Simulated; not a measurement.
**Ti3Al5: random displacements**

The task, for Ti3Al5: see what random moves of the atoms cost.

Program: an electronic-structure code. Level of theory: DFT PBEsol, scalar-relativistic, plane waves, PAW. These are calculated values, not measurements.

1 further run of the same task is left out (set aside as unsound or not needed). Runs told in other sessions of the task aren't counted.

## 1. The system as given

The structure is tetragonal, space group P4/mmm (No. 123). The conventional cell has a = 3.883 Å, b = 3.883 Å, c = 8.297 Å, α = 90.00°, β = 90.00°, γ = 90.00°. Around Ti (site symmetry 4/mmm) lie 4 Ti at 2.75 Å and 8 Al at 2.83 Å. Ti (site symmetry 4/mmm) has 12 Al at 2.75 to 2.86 Å in its first shell of neighbours. Al (site symmetry 2mm) is surrounded by 6 Al at 2.75 to 2.86 Å and 6 Ti at 2.83 to 2.86 Å. Around Al (site symmetry 4/mmm) lie 4 Ti at 2.75 Å and 8 Al at 2.86 Å.

Coordinates:

```xyz
8
Lattice="3.8833 0.0000 0.0000 0.0000 3.8833 0.0000 0.0000 0.0000 8.2969" Properties=species:S:1:pos:R:3 pbc="T T T"
Ti    0.0000    0.0000    4.1484
Ti    1.9416    1.9416    0.0000
Ti    1.9416    1.9416    4.1484
Al    0.0000    1.9416    2.0937
Al    0.0000    1.9416    6.2032
Al    1.9416    0.0000    2.0937
Al    1.9416    0.0000    6.2032
Al    0.0000    0.0000    0.0000
```

It goes back to an entry of the Materials Project, which need not be the stable form.

It is the result of an earlier relaxation at this level (volume 15.64 Å³/atom; gap on the mesh: none (metal)).

## 2. Zero of energy

The reference gives a free energy of -10047.6971 eV, pressure -0.01 GPa, largest force 0.002 eV/Å and gap on the mesh none (metal). It was computed beforehand with the settings of the runs below.

## 3. Next: random displacements

All atoms are moved at random with no net shift, in some cells together with a random strain.

## 4. At rms move = 0.451 Å

Input file input.yaml:

```yaml
crystal:
  lattice:
    - [3.88329512, 0.0, 0.0]
    - [0.0, 3.88329512, 0.0]
    - [0.0, 0.0, 8.2968849545]
  atoms:
    - { symbol: Ti, position: [-0.091239892, 0.0114976421, 0.5024264871] }
    - { symbol: Ti, position: [0.4249392293, 0.48380435, -0.0336421483] }
    - { symbol: Ti, position: [0.4769246799, 0.5557908137, 0.5024731674] }
    - { symbol: Al, position: [0.0461278711, 0.4549079241, 0.2604659392] }
    - { symbol: Al, position: [-0.0094105533, 0.4679384762, 0.7544641255] }
    - { symbol: Al, position: [0.5557924985, 0.1400150307, 0.2162082318] }
    - { symbol: Al, position: [0.5696136166, 0.046399953, 0.7375223943] }
    - { symbol: Al, position: [0.0272525499, -0.1603541898, 0.0600818031] }
basis:
  ecutwfc: 420
kpoints:
  mp_grid: { grid: [10, 10, 6] }
hamiltonian:
  xc: pbesol
scf:
  occupations: { method: gaussian, width: 0.15 }
output:
  forces: true
  stress: true
  eigenvalues: true
```

Launch:

```
> dft run input.yaml --threads 2 --pin off --max-ram 5120MiB --backend cpu --events-out ev --progress --plain --runs-dir out
```

Standard output:

```text
Warning: RAYON_NUM_THREADS=2 ignored (pool sized by the plan → 2); use --threads N
Engine: dft, x86_64-unknown-linux-gnu
Pseudopotentials: kind: paw
Pseudopotential: Ti, paw, valence charge 12, recommended cutoff 420 eV (normal), Ti.paw
Pseudopotential: Al, paw, valence charge 3, recommended cutoff 420 eV (normal), Al.paw
Functional definition: PBEsol
  exchange = pbesol_x
  correlation = pbesol_c
Crystal: 8 atoms, lattice volume = 125.117 Å³
Basis set: ecut = 420 eV, 2483 PW (Γ), exchange–correlation on 54×54×120 points (8 copies of the dense FFT grid, shifted against one another)
Bands: 34, of which v1, the nominal top of the filled ones, is band 26 counted from 1 (25 counted from 0)
Symmetry: 1 space group operations
Space group: P1 (ITA 1), of the structure as read, at distance tolerance 5.0e-5 Å
k-points: 304 of 600 (time reversal used)
Non-local potential: Ti, projectors of the file, l = 0: 3, l = 1: 2, l = 2: 3, l = 3: 1
Non-local potential: Al, projectors of the file, l = 0: 2, l = 1: 2, l = 2: 1
PAW form: soft (Blöchl's): semilocal exchange-correlation on the pseudo side does not see the compensation charge
PAW frozen core: Ti, regenerated for the run's functional, and the local potential with it (the file was generated under x = pbe(κ = 0.804, μ = 0.2195149727645171), c = pbe(β = 0.06672455060314922))
PAW frozen core: Al, regenerated for the run's functional, and the local potential with it (the file was generated under x = pbe(κ = 0.804, μ = 0.2195149727645171), c = pbe(β = 0.06672455060314922))
PAW one-centre angular grid: Ti, 590 points (default); XC on 64 Gauss nodes
PAW one-centre angular grid: Al, 110 points (default); XC on 64 Gauss nodes
Initial density: superposition of atomic densities (neutral atoms: chi_scale 0, normalization atom), corrected by the library's trained network
Initial wavefunctions: pseudopotential atomic-orbital guess
Functional: x = pbesol(κ = 0.804, μ = 0.12345679012345678), c = pbesol(β = 0.046)
SCF iter   1: F=—  HF=-10041.743551 eV  |F-HF|=—  |Δ(HF+E_count)|=         —  Δρ=1.01e-2  dr2=3.94e-1  ethr=1.77e-3  ⟨swp⟩=6.1  Hψ=47042  notcnv=0
preconditioner: auto → Kerker (q_TF=auto, 2.349 Å⁻¹)  [metal: Δε(μ)=0.003 eV  Ē_g=4.599 eV  σ=0.150 eV  W_gap=0.01  n_scr=30 (ndim 8)  ℏωp=17.2 eV  f_vac=0.000  D(μ)=6.00/eV (n_scr^D=54)]
SCF iter   2: F=—  HF=-10041.721346 eV  |F-HF|=—  |Δ(HF+E_count)|=   2.22e-2  Δρ=4.61e-3  dr2=8.78e-2  ethr=7.73e-4  ⟨swp⟩=1.0  Hψ=12768  notcnv=0
SCF iter   3: F=—  HF=-10041.714454 eV  |F-HF|=—  |Δ(HF+E_count)|=   6.89e-3  Δρ=6.98e-4  dr2=1.71e-3  ethr=1.72e-4  ⟨swp⟩=1.7  Hψ=10166  notcnv=0
SCF iter   4: F=—  HF=-10041.714253 eV  |F-HF|=—  |Δ(HF+E_count)|=   2.02e-4  Δρ=2.00e-4  dr2=8.81e-5  ethr=3.36e-6  ⟨swp⟩=2.0  Hψ=12191  notcnv=0
SCF iter   5: F=—  HF=-10041.714175 eV  |F-HF|=—  |Δ(HF+E_count)|=   7.79e-5  Δρ=5.22e-5  dr2=5.10e-6  ethr=1.73e-7  ⟨swp⟩=2.5  Hψ=16204  notcnv=0  defer=68
SCF iter   6: F=—  HF=-10041.714174 eV  |F-HF|=—  |Δ(HF+E_count)|=   1.09e-6  Δρ=1.94e-5  dr2=6.57e-7  ethr=9.99e-9  ⟨swp⟩=2.6  Hψ=17783  notcnv=0  defer=72
SCF iter   7: F=-10041.714173 eV  HF=-10041.714174 eV  |F-HF|=2.02e-8  |Δ(HF+E_count)|=   1.38e-7  Δρ=4.48e-6  dr2=2.98e-8  ethr=1.96e-10  ⟨swp⟩=9.2  Hψ=43878  notcnv=0
SCF 1 converged in 7 iterations: F = -10041.714173 eV  dr2 = 2.98e-8
SCF converged after 7 iterations
Free energy (F): -10041.714173 eV
Harris-Foulkes:  -10041.714174 eV  (|F-HF|=2.02e-8)
Internal energy: -10041.644557 eV  (E = F + TS)
E sigma→0 (E₀):  -10041.679365 eV
Entropy (-TS):   -0.069616 eV (-8.702 meV/atom)
Fermi energy:    10.466420 eV
--- Per-component energies (eV) ---
  E_band       = -474.371666
  E_kinetic    = 951.387398
  E_local      = -3763.275847  (includes V_loc(G=0)·N_el)
  E_nonlocal   = 91.423981
  E_hartree    = 1650.985877
  E_xc         = -493.091984
  E_vxc        = -517.781036  (∫ρ·V_xc dr)
  E_paw        = -5347.883481  (= ΣΔE_a)
  E_vpaw       = -538.089442  (= ΣTr[D̂ρ^β])
  E_aug_tail   = 0.000336  (compensation charges beyond the density's cutoff)
  E_ewald      = -3131.704685
  E_core_change = 0.513848  (= ΣΔE_core)
  E_smearing   = -0.069616  (= −TS)
  E_closure    = 0.000000  (closes the sum)
  Σ components = -10041.714173   (vs F -10041.714173, Δ=0.00e0)
--- Forces (eV/Å), atoms counted from 1 ---
  atom   1  Ti     3.59093518     0.78840335    -2.28302430
  atom   2  Ti     4.00352074    -1.60253623     0.26913282
  atom   3  Ti    -0.47600557    -1.41425436     0.83504548
  atom   4  Al    -0.17087281     0.62613041     2.03308116
  atom   5  Al     0.31303642     1.97307212    -1.25948837
  atom   6  Al    -1.15692485    -3.38725097     1.23852416
  atom   7  Al    -3.46249273    -2.12842507     1.46407041
  atom   8  Al    -2.64119578     5.14484312    -2.29737858
  max |Σ_I F_I| component: 3.72e-5 eV/Å
--- Stress (GPa, compression-positive) ---
       21.395003      -1.275335      -1.463922
       -1.275335      13.480103       0.526917
       -1.463921       0.526916      13.479914
  P = ⅓ Tr σ = 16.1183 GPa (161.183 kbar)
--- Band table (eV; the first three rows and the last of 304) ---
  k-point 0: bands = ["-45.8482", "-45.6374", "-45.4531", "-22.4879", "-22.3506", "-22.2989", "-22.1562", "-22.0796", "-22.0651", "-21.9399", "-21.7705", "-21.5990", "0.4457", "2.2882", "4.2555", "7.4800", "8.0940", "8.2467", "8.4036", "8.5472", "9.0715", "9.1705", "9.6490", "9.7647", "10.3357", "10.4406", "10.7789", "11.2519", "11.5467", "11.6420", "11.8431", "12.6788", "12.8096", "13.3838"]
  k-point 1: bands = ["-45.8482", "-45.6374", "-45.4531", "-22.4879", "-22.3506", "-22.2989", "-22.1562", "-22.0796", "-22.0651", "-21.9399", "-21.7705", "-21.5990", "0.4814", "2.1384", "4.5105", "7.4387", "7.6839", "8.3103", "8.3870", "8.6347", "9.0812", "9.3322", "9.6134", "9.6868", "10.2081", "10.6344", "10.9535", "11.1709", "11.3686", "11.6800", "12.0974", "12.6188", "12.8219", "13.2968"]
  k-point 2: bands = ["-45.8482", "-45.6374", "-45.4531", "-22.4879", "-22.3505", "-22.2989", "-22.1562", "-22.0796", "-22.0652", "-21.9399", "-21.7705", "-21.5990", "0.5649", "1.8749", "5.0909", "6.8351", "7.6168", "8.2055", "8.4517", "8.7183", "9.0562", "9.4038", "9.6166", "9.7027", "10.1502", "10.7025", "10.9501", "11.2874", "11.4141", "11.8436", "12.2697", "12.5196", "12.8258", "13.0926"]
  k-point 303: bands = ["-45.8142", "-45.6354", "-45.4845", "-22.5599", "-22.4241", "-22.3221", "-22.1784", "-22.0987", "-22.0612", "-21.9589", "-21.6782", "-21.5581", "4.5345", "4.6430", "5.0745", "5.3656", "5.9818", "6.3634", "6.4586", "6.9512", "7.9228", "8.5912", "9.2168", "9.5117", "9.8080", "9.9969", "10.3337", "11.6170", "11.7146", "11.9822", "12.0571", "12.2673", "12.6896", "12.9043"]
```

It took 47 s on 2 threads of Intel Xeon Platinum 8375C at 2.90GHz (Ice Lake), shared host; peak memory 1.1 GiB.

## 5. rms move = 0.243 Å

Input file input.yaml:

```yaml
crystal:
  lattice:
    - [4.0204214732, -0.0637755974, -0.1640566505]
    - [-0.0637755974, 3.9101301871, -0.0758337222]
    - [-0.3505165365, -0.16202314, 8.3496022232]
  atoms:
    - { symbol: Ti, position: [0.0631534504, -0.02301746, 0.4845988573] }
    - { symbol: Ti, position: [0.489260628, 0.4573681149, 0.0194157353] }
    - { symbol: Ti, position: [0.4718335073, 0.535207894, 0.5002824402] }
    - { symbol: Al, position: [-0.0213420689, 0.4742465459, 0.2646417906] }
    - { symbol: Al, position: [0.0147686889, 0.5524391774, 0.7601638067] }
    - { symbol: Al, position: [0.4992446248, -0.0252780824, 0.2091973172] }
    - { symbol: Al, position: [0.5378372784, 0.0176676587, 0.7502091174] }
    - { symbol: Al, position: [-0.0547561089, 0.0113661516, 0.0114909354] }
basis:
  ecutwfc: 420
kpoints:
  mp_grid: { grid: [10, 10, 6] }
hamiltonian:
  xc: pbesol
scf:
  occupations: { method: gaussian, width: 0.15 }
output:
  forces: true
  stress: true
  eigenvalues: true
```

Launch:

```
> dft run input.yaml --threads 2 --pin off --max-ram 5120MiB --backend cpu --events-out ev --progress --plain --runs-dir out
```

Standard output:

```text
Warning: RAYON_NUM_THREADS=2 ignored (pool sized by the plan → 2); use --threads N
[... 7 set-up lines as earlier in the session ...]
Crystal: 8 atoms, lattice volume = 130.947 Å³
Basis set: ecut = 420 eV, 2575 PW (Γ), exchange–correlation on 54×54×120 points (8 copies of the dense FFT grid, shifted against one another)
Bands: 34, of which v1, the nominal top of the filled ones, is band 26 counted from 1 (25 counted from 0)
[... 1 set-up line as earlier in the session ...]
Space group: P1 (ITA 1), of the structure as read, at distance tolerance 5.1e-5 Å
k-points: 304 of 600 (time reversal used)
[... 10 set-up lines as earlier in the session ...]
SCF iter   1: F=—  HF=-10045.422339 eV  |F-HF|=—  |Δ(HF+E_count)|=         —  Δρ=1.46e-2  dr2=1.11e0  ethr=1.77e-3  ⟨swp⟩=6.3  Hψ=47284  notcnv=0
preconditioner: auto → Kerker (q_TF=auto, 2.332 Å⁻¹)  [metal: Δε(μ)=0.001 eV  Ē_g=4.508 eV  σ=0.150 eV  W_gap=0.00  n_scr=32 (ndim 8)  ℏωp=16.9 eV  f_vac=0.000  D(μ)=6.72/eV (n_scr^D=56)]
SCF iter   2: F=—  HF=-10045.376317 eV  |F-HF|=—  |Δ(HF+E_count)|=   4.60e-2  Δρ=6.31e-3  dr2=2.42e-1  ethr=1.77e-3  ⟨swp⟩=1.9  Hψ=13271  notcnv=0  defer=27
SCF iter   3: F=—  HF=-10045.363381 eV  |F-HF|=—  |Δ(HF+E_count)|=   1.29e-2  Δρ=9.31e-4  dr2=3.09e-3  ethr=4.75e-4  ⟨swp⟩=1.3  Hψ=9917  notcnv=0  defer=27
SCF iter   4: F=—  HF=-10045.363027 eV  |F-HF|=—  |Δ(HF+E_count)|=   3.54e-4  Δρ=3.11e-4  dr2=1.83e-4  ethr=6.06e-6  ⟨swp⟩=2.0  Hψ=12319  notcnv=0  defer=27
SCF iter   5: F=—  HF=-10045.362983 eV  |F-HF|=—  |Δ(HF+E_count)|=   4.31e-5  Δρ=7.66e-5  dr2=1.86e-5  ethr=3.59e-7  ⟨swp⟩=2.4  Hψ=15327  notcnv=0  defer=27
SCF iter   6: F=—  HF=-10045.363059 eV  |F-HF|=—  |Δ(HF+E_count)|=   7.58e-5  Δρ=2.51e-5  dr2=1.07e-6  ethr=3.65e-8  ⟨swp⟩=2.4  Hψ=14598  notcnv=0  defer=499
SCF iter   7: F=-10045.363059 eV  HF=-10045.363059 eV  |F-HF|=3.78e-8  |Δ(HF+E_count)|=   2.19e-7  Δρ=6.61e-6  dr2=5.65e-8  ethr=1.96e-10  ⟨swp⟩=9.6  Hψ=45840  notcnv=0
SCF 1 converged in 7 iterations: F = -10045.363059 eV  dr2 = 5.65e-8
SCF converged after 7 iterations
Free energy (F): -10045.363059 eV
Harris-Foulkes:  -10045.363059 eV  (|F-HF|=3.78e-8)
Internal energy: -10045.285169 eV  (E = F + TS)
E sigma→0 (E₀):  -10045.324114 eV
Entropy (-TS):   -0.077890 eV (-9.736 meV/atom)
Fermi energy:    10.057731 eV
--- Per-component energies (eV) ---
  E_band       = -499.490745
  E_kinetic    = 939.478497
  E_local      = -3768.365890  (includes V_loc(G=0)·N_el)
  E_nonlocal   = 85.435300
  E_hartree    = 1645.716535
  E_xc         = -489.138279
  E_vxc        = -512.895403  (∫ρ·V_xc dr)
  E_paw        = -5344.845939  (= ΣΔE_a)
  E_vpaw       = -534.566037  (= ΣTr[D̂ρ^β])
  E_aug_tail   = 0.000335  (compensation charges beyond the density's cutoff)
  E_ewald      = -3114.079577
  E_core_change = 0.513848  (= ΣΔE_core)
  E_smearing   = -0.077890  (= −TS)
  E_closure    = 0.000000  (closes the sum)
  Σ components = -10045.363059   (vs F -10045.363059, Δ=0.00e0)
--- Forces (eV/Å), atoms counted from 1 ---
  atom   1  Ti    -2.29754630     1.40158281     1.29065003
  atom   2  Ti    -0.53248583     1.17421978    -2.05810006
  atom   3  Ti     2.18554155    -1.41715438    -0.38492490
  atom   4  Al     0.23306456     0.16958280    -0.74210735
  atom   5  Al     0.21496539    -0.73365101    -0.62156038
  atom   6  Al    -0.59208221    -0.06305728     3.39772876
  atom   7  Al    -0.62990053     0.24406035    -0.45715928
  atom   8  Al     1.41844815    -0.77555507    -0.42451861
  max |Σ_I F_I| component: 2.80e-5 eV/Å
--- Stress (GPa, compression-positive) ---
       -0.693234       0.363322       5.315240
        0.363321       3.377466       2.903829
        5.315240       2.903828       0.573926
  P = ⅓ Tr σ = 1.0861 GPa (10.861 kbar)
--- Band table (eV; the first three rows and the last of 304) ---
  k-point 0: bands = ["-46.3483", "-46.3320", "-46.0489", "-23.0005", "-22.8243", "-22.7971", "-22.7787", "-22.7706", "-22.7110", "-22.5382", "-22.3417", "-22.1456", "0.2270", "2.0347", "3.7109", "7.1262", "7.6675", "7.8834", "8.0300", "8.2168", "8.5008", "8.8695", "9.1724", "9.4331", "9.9200", "10.0961", "10.2190", "10.5169", "10.8562", "11.2360", "11.7862", "12.0669", "12.4526", "12.7751"]
  k-point 1: bands = ["-46.3483", "-46.3320", "-46.0489", "-23.0005", "-22.8241", "-22.7972", "-22.7787", "-22.7706", "-22.7110", "-22.5382", "-22.3417", "-22.1456", "0.2665", "1.8570", "3.9927", "7.0576", "7.3707", "7.7648", "8.0294", "8.2421", "8.5941", "9.0452", "9.1479", "9.4304", "9.9250", "10.1037", "10.3242", "10.5695", "10.8832", "11.1923", "11.7580", "11.9867", "12.3793", "12.6900"]
  k-point 2: bands = ["-46.3483", "-46.3320", "-46.0489", "-23.0005", "-22.8239", "-22.7974", "-22.7787", "-22.7706", "-22.7111", "-22.5382", "-22.3417", "-22.1456", "0.3617", "1.5566", "4.6062", "6.4262", "7.3125", "7.6605", "8.0006", "8.2901", "8.6336", "8.9632", "9.4218", "9.4723", "9.9204", "10.1695", "10.4116", "10.7060", "10.8059", "11.2756", "11.6610", "11.8277", "12.2990", "12.6260"]
  k-point 303: bands = ["-46.3305", "-46.3048", "-46.0909", "-23.0607", "-22.9012", "-22.8096", "-22.7897", "-22.7877", "-22.7121", "-22.5653", "-22.2370", "-22.1147", "3.6847", "4.6135", "4.9243", "5.2631", "5.5084", "5.9716", "6.2008", "6.3669", "7.5817", "7.7878", "8.6565", "8.8012", "9.3967", "9.7159", "9.8803", "11.0547", "11.0865", "11.4142", "11.4203", "11.8077", "12.1351", "12.2114"]
```

Run time: 50 s. Hardware: 2 threads of Intel Xeon Platinum 8375C at 2.90GHz (Ice Lake), shared host; peak memory 1.2 GiB.

[end of part 1 of 2]
